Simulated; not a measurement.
# TaN: response to strain, part 2 of 2

TaN is deformed so: equal xx and yy strain of +1 %. What stress and forces result, by LAPW, PAW and all-electron datasets made for the crystal?

DFT PBE; a database cell (COD). «Crystal datasets» are all-electron PAW datasets made for this crystal.

## Step 5: All-electron PAW on datasets made for the crystal

Contents of input.yaml:

```yaml
crystal:
  lattice:
    - [0.0, 2.20079, 2.179]
    - [2.20079, 0.0, 2.179]
    - [2.20079, 2.20079, 0.0]
  atoms:
    - { symbol: Ta, position: [0.5, 0.5, 0.5] }
    - { symbol: "N", position: [0.0, 0.0, 0.0] }
kpoints:
  mp_grid: { grid: [9, 9, 9] }
scf:
  occupations: { method: fermi_dirac, width: 0.02 }
hamiltonian:
  xc: pbe
  pseudopotentials: { kind: all_electron, datasets: crystal }
output:
  forces: true
  stress: true
  eigenvalues: true
  efg: { contact_densities: true }
```

Started as:

```sh
dft run input.yaml --threads 1 --pin off --max-ram 3072MiB --backend cpu --events-out ev --progress --plain --runs-dir out
```

Log:

```text
hamiltonian.pseudopotentials.datasets: crystal makes datasets for this crystal and solves the spheres of its atoms anew in each pass: cutoff 480.0 eV, the density's 1920.0 eV; for an error of 0.50 meV an atom under PBE, 1.0 meV for the cell; an energy difference from a run of another recipe may be off by several times the error for the cell, under r2SCAN by more, where some 0.1 meV an atom stays at smaller errors; N in spheres of 0.894 Å, 5 of its electrons in bands; Ta in spheres of 1.281 Å, 27 of its electrons in bands
band count auto-derived: 22 (N_el = 32.0; filled up to band 16; 20 by the electrons, moments and atoms)
Ta: output.efg is read without spin–orbit coupling, which moves field gradients at and beside such atoms by some per cent and up to a factor of two; PAW files take it under magnetization.noncollinear and magnetization.spin_orbit
Engine: dft
Pseudopotentials: kind: all_electron
Pseudopotential: Ta, paw, valence charge 27, recommended cutoff 480 eV (normal), Koelling and Harmon's equation, gaussian nucleus
Pseudopotential: N, paw, valence charge 5, recommended cutoff 480 eV (normal), Koelling and Harmon's equation, gaussian nucleus
Functional definition: PBE
  parameter kappa = 0.804
  parameter beta = 0.06672455060314922
  exchange = pbe_x(kappa = kappa, mu = beta*pi^2/3)
  correlation = pbe_c(beta = beta)
Crystal: 2 atoms, lattice volume = 21.108 Å³
Basis set: ecut = 480 eV, 531 PW (Γ), exchange–correlation on 48×48×48 points (8 copies of the dense FFT grid, shifted against one another)
Bands: 22, of which v1, the nominal top of the filled ones, is band 16 counted from 1 (15 counted from 0)
Symmetry: 16 space group operations
Space group: I4/mmm (ITA 139), of the structure as read, at distance tolerance 2.8e-5 Å
k-points: 75 of 729
Non-local potential: Ta, projectors of the file, l = 0: 2, l = 1: 2, l = 2: 1, l = 3: 2
Non-local potential: N, projectors of the file, l = 0: 1, l = 1: 1
PAW form: soft (Blöchl's): semilocal exchange-correlation on the pseudo side does not see the compensation charge
PAW one-centre angular grid: Ta, 590 points (default); XC on its mesh's 1799 points in the sphere
PAW one-centre angular grid: N, 110 points (default); XC on its mesh's 1919 points in the sphere
Initial density: superposition of atomic densities (neutral atoms: chi_scale 0, normalization atom)
Initial wavefunctions: pseudopotential atomic-orbital guess
Functional: x = pbe(κ = 0.804, μ = 0.2195149727645171), c = pbe(β = 0.06672455060314922)
iter 1 solved again at ethr=3.52e-2 eV; its pass at ethr=1.00e-1 eV (dr2=1.12e1 eV) is discarded
SCF iter   1: F=—  HF=-426063.797602 eV  |F-HF|=—  |Δ(HF+E_count)|=         —  Δρ=2.05e-1  dr2=1.09e1  ethr=3.52e-2  ⟨swp⟩=2.0  Hψ=8361  notcnv=0
preconditioner: auto → Kerker (q_TF=auto, 2.924 Å⁻¹)  [metal: Δε(μ)=0.043 eV  Ē_g=24.224 eV  σ=0.020 eV  W_gap=0.47  n_scr=14 (ndim 8)  ℏωp=44.3 eV  f_vac=0.000  D(μ)=1.17/eV (n_scr^D=14)]
SCF iter   2: F=—  HF=-426061.332330 eV  |F-HF|=—  |Δ(HF+E_count)|=    2.47e0  Δρ=7.20e-2  dr2=1.49e0  ethr=3.41e-2  ⟨swp⟩=2.7  Hψ=3394  notcnv=0
preconditioner: auto → none  [insulator: Δε(μ)=0.075 eV  Ē_g=24.701 eV  σ=0.020 eV  W_gap=0.69  n_scr=14 (ndim 8)  ℏωp=44.3 eV  f_vac=0.000  D(μ)=0.39/eV (n_scr^D=0)  ε∞_Penn≈4.2]
SCF iter   3: F=—  HF=-426060.890074 eV  |F-HF|=—  |Δ(HF+E_count)|=   4.42e-1  Δρ=4.07e-2  dr2=2.19e-1  ethr=4.67e-3  ⟨swp⟩=3.0  Hψ=3991  notcnv=0  defer=1
SCF iter   4: F=—  HF=-426060.884435 eV  |F-HF|=—  |Δ(HF+E_count)|=   5.64e-3  Δρ=1.77e-2  dr2=4.38e-2  ethr=6.84e-4  ⟨swp⟩=2.0  Hψ=3301  notcnv=0
iter 5 solved again at ethr=1.11e-6 eV; its pass at ethr=1.37e-4 eV (dr2=3.56e-4 eV) is discarded
SCF iter   5: F=—  HF=-426060.882595 eV  |F-HF|=—  |Δ(HF+E_count)|=   1.84e-3  Δρ=1.59e-3  dr2=3.52e-4  ethr=1.11e-6  ⟨swp⟩=2.0  Hψ=8446  notcnv=0
SCF iter   6: F=—  HF=-426060.882511 eV  |F-HF|=—  |Δ(HF+E_count)|=   8.36e-5  Δρ=1.71e-3  dr2=7.37e-4  ethr=1.10e-6  ⟨swp⟩=3.0  Hψ=4502  notcnv=0
SCF iter   7: F=—  HF=-426060.882254 eV  |F-HF|=—  |Δ(HF+E_count)|=   2.57e-4  Δρ=5.22e-4  dr2=6.98e-5  ethr=1.10e-6  ⟨swp⟩=3.0  Hψ=3170  notcnv=0
SCF iter   8: F=—  HF=-426060.882164 eV  |F-HF|=—  |Δ(HF+E_count)|=   8.96e-5  Δρ=1.47e-4  dr2=5.63e-6  ethr=2.18e-7  ⟨swp⟩=2.4  Hψ=3864  notcnv=0
SCF iter   9: F=—  HF=-426060.882163 eV  |F-HF|=—  |Δ(HF+E_count)|=   1.47e-6  Δρ=1.71e-5  dr2=7.20e-8  ethr=1.76e-8  ⟨swp⟩=2.9  Hψ=2985  notcnv=0
SCF iter  10: F=-426060.882163 eV  HF=-426060.882163 eV  |F-HF|=5.82e-10  |Δ(HF+E_count)|=   2.07e-8  Δρ=1.27e-6  dr2=3.66e-10  ethr=2.25e-10  ⟨swp⟩=3.0  Hψ=3294  notcnv=0
SCF 1 converged in 10 iterations: F = -426060.882164 eV  dr2 = 3.66e-10
  Residual-converged pass: ⟨swp⟩=3.0  Hψ=3053  notcnv=0  max |occ|·‖R‖ = 5.2e-6 eV (tolerance 5.3e-6 eV)  dr2=3.70e-10  dr2_onsite=1.91e-9  max |Δocc| = 1.9e-10
SCF converged after 10 iterations
Free energy (F): -426060.882164 eV
Harris-Foulkes:  -426060.882164 eV  (|F-HF|=5.82e-10)
Internal energy: -426060.880812 eV  (E = F + TS)
E sigma→0 (E₀):  -426060.881488 eV
Entropy (-TS):   -0.001352 eV (-0.676 meV/atom)
Past the cutoff: the bands carry plane waves up to 1.75 times it, of which those up to 1.5 times it add -0.000315 eV an atom, each by itself; the spheres take 0.000187 eV an atom off the energy for waves past 1.75 times it
By the cutoff:   a pressure is off by up to 0.007 GPa (1.2 times the spheres' own share and the shells' term, over an atom's volume, and 0.004 GPa: a bound that held against runs at twice the plane waves)
Past the cutoffs: a stress includes 0.0011 GPa for waves and charges beyond them, in addition to the slope of what the spheres take
In the spheres:  the bands' charges fall short by 6.1e-7 e at most (sound up to 1e-3)
Fermi energy:    27.099036 eV
--- Per-component energies (eV) ---
  The terms above E_closure are by the made datasets' own strengths, without shells solved beside the bands.
--- Forces (eV/Å), atoms counted from 1 ---
  atom   1  Ta     0.00000000     0.00000000     0.00000000
  atom   2  N     -0.00000000     0.00000000    -0.00000000
  max |Σ_I F_I| component: 4.73e-29 eV/Å
--- Stress (GPa, compression-positive) ---
        4.681166       0.000000       0.000000
        0.000000       4.681166       0.000000
        0.000000       0.000000      12.124194
  P = ⅓ Tr σ = 7.1622 GPa (71.622 kbar)
--- PAW observables at the nuclei: V_zz in 10²¹ V/m², potentials from the cell's mean, atoms counted from 1 ---
  atom   1  Ta V_zz =    -4.886578   η = 0.0000   by run symmetry: allowed
            electrostatic potential = -14501.575882 V   contact ρ = 8150542.303115 e/Å³
  atom   2  N  V_zz =    -0.356065   η = 0.0000   by run symmetry: allowed
            electrostatic potential = -530.445474 V   contact ρ = 1413.998403 e/Å³
--- Band table (eV; the first three rows and the last of 75) ---
  k-point 0: bands = ["-42.2739", "-8.5253", "-8.5253", "-8.5134", "5.9500", "5.9500", "5.9558", "5.9917", "6.0262", "6.0262", "6.0270", "8.2863", "23.3404", "23.3404", "23.3883", "25.0372", "25.0372", "25.1521", "27.1992", "27.3180"]
  k-point 1: bands = ["-42.2671", "-8.6320", "-8.5361", "-8.5264", "5.9452", "5.9545", "5.9587", "5.9951", "6.0216", "6.0218", "6.0267", "8.5884", "22.0550", "22.4544", "22.4920", "25.4825", "25.5145", "25.5899", "28.2991", "28.4290"]
  k-point 2: bands = ["-42.2498", "-8.9018", "-8.5632", "-8.5498", "5.9321", "5.9659", "5.9692", "6.0041", "6.0099", "6.0109", "6.0273", "9.3923", "20.0036", "21.1411", "21.1676", "26.2100", "26.4839", "26.5050", "30.4657", "30.6045"]
  k-point 74: bands = ["-42.1948", "-9.2369", "-8.8731", "-8.8112", "5.9718", "5.9790", "5.9841", "5.9881", "5.9957", "5.9995", "6.0323", "9.6723", "20.5614", "20.9500", "22.0765", "23.1904", "30.0763", "30.5147", "30.5821", "32.0469"]
```

It took 10 s on 1 thread of Arm Neoverse V2, shared host; peak memory 0.55 GiB.

Result: pressure 7.16 GPa; no gap; Vzz Ta1 -4.89 (η = 0.00), N2 -0.36 (η = 0.00) (10²¹ V/m²).

## Step 6: Stress and forces compared

Stress (GPa, compression positive):

```
          method    xx    yy     zz    yz    xz    xy
            LAPW  4.68  4.68  12.12  0.00  0.00  0.00
             PAW  4.56  4.56  12.07  0.00  0.00  0.00
crystal datasets  4.68  4.68  12.12  0.00  0.00  0.00
```

| method | pressure (GPa) | Vzz Ta1 (10²¹ V/m²) | Vzz N2 (10²¹ V/m²) | SCF cycles, all passes |
| --- | --- | --- | --- | --- |
| LAPW | 7.16 | – | – | 8 |
| PAW | 7.06 | -5.18 | -0.35 | 6 |
| crystal datasets | 7.16 | -4.89 | -0.36 | 10 |

## Step 7: Summary of results

This closing draws on all 2 parts.

```
                                 quantity                                           value
                                 pressure  LAPW 7.16, PAW 7.06, crystal datasets 7.16 GPa
largest shear or deviatoric stress (LAPW)                                        4.96 GPa
```

The largest part of the stress beyond the pressure is 4.96 GPa in size, in the zz component; the atoms are carried along and not relaxed. No run of the undeformed cell stands beside it, so the pressure holds what the given cell had before the change. PAW: stress within 0.12 GPa of LAPW. Crystal datasets: stress within 0.01 GPa of LAPW. Spin-orbit coupling is left out, though the cell holds Ta; in elements this heavy it can shift bands and gaps by tenths of an eV.
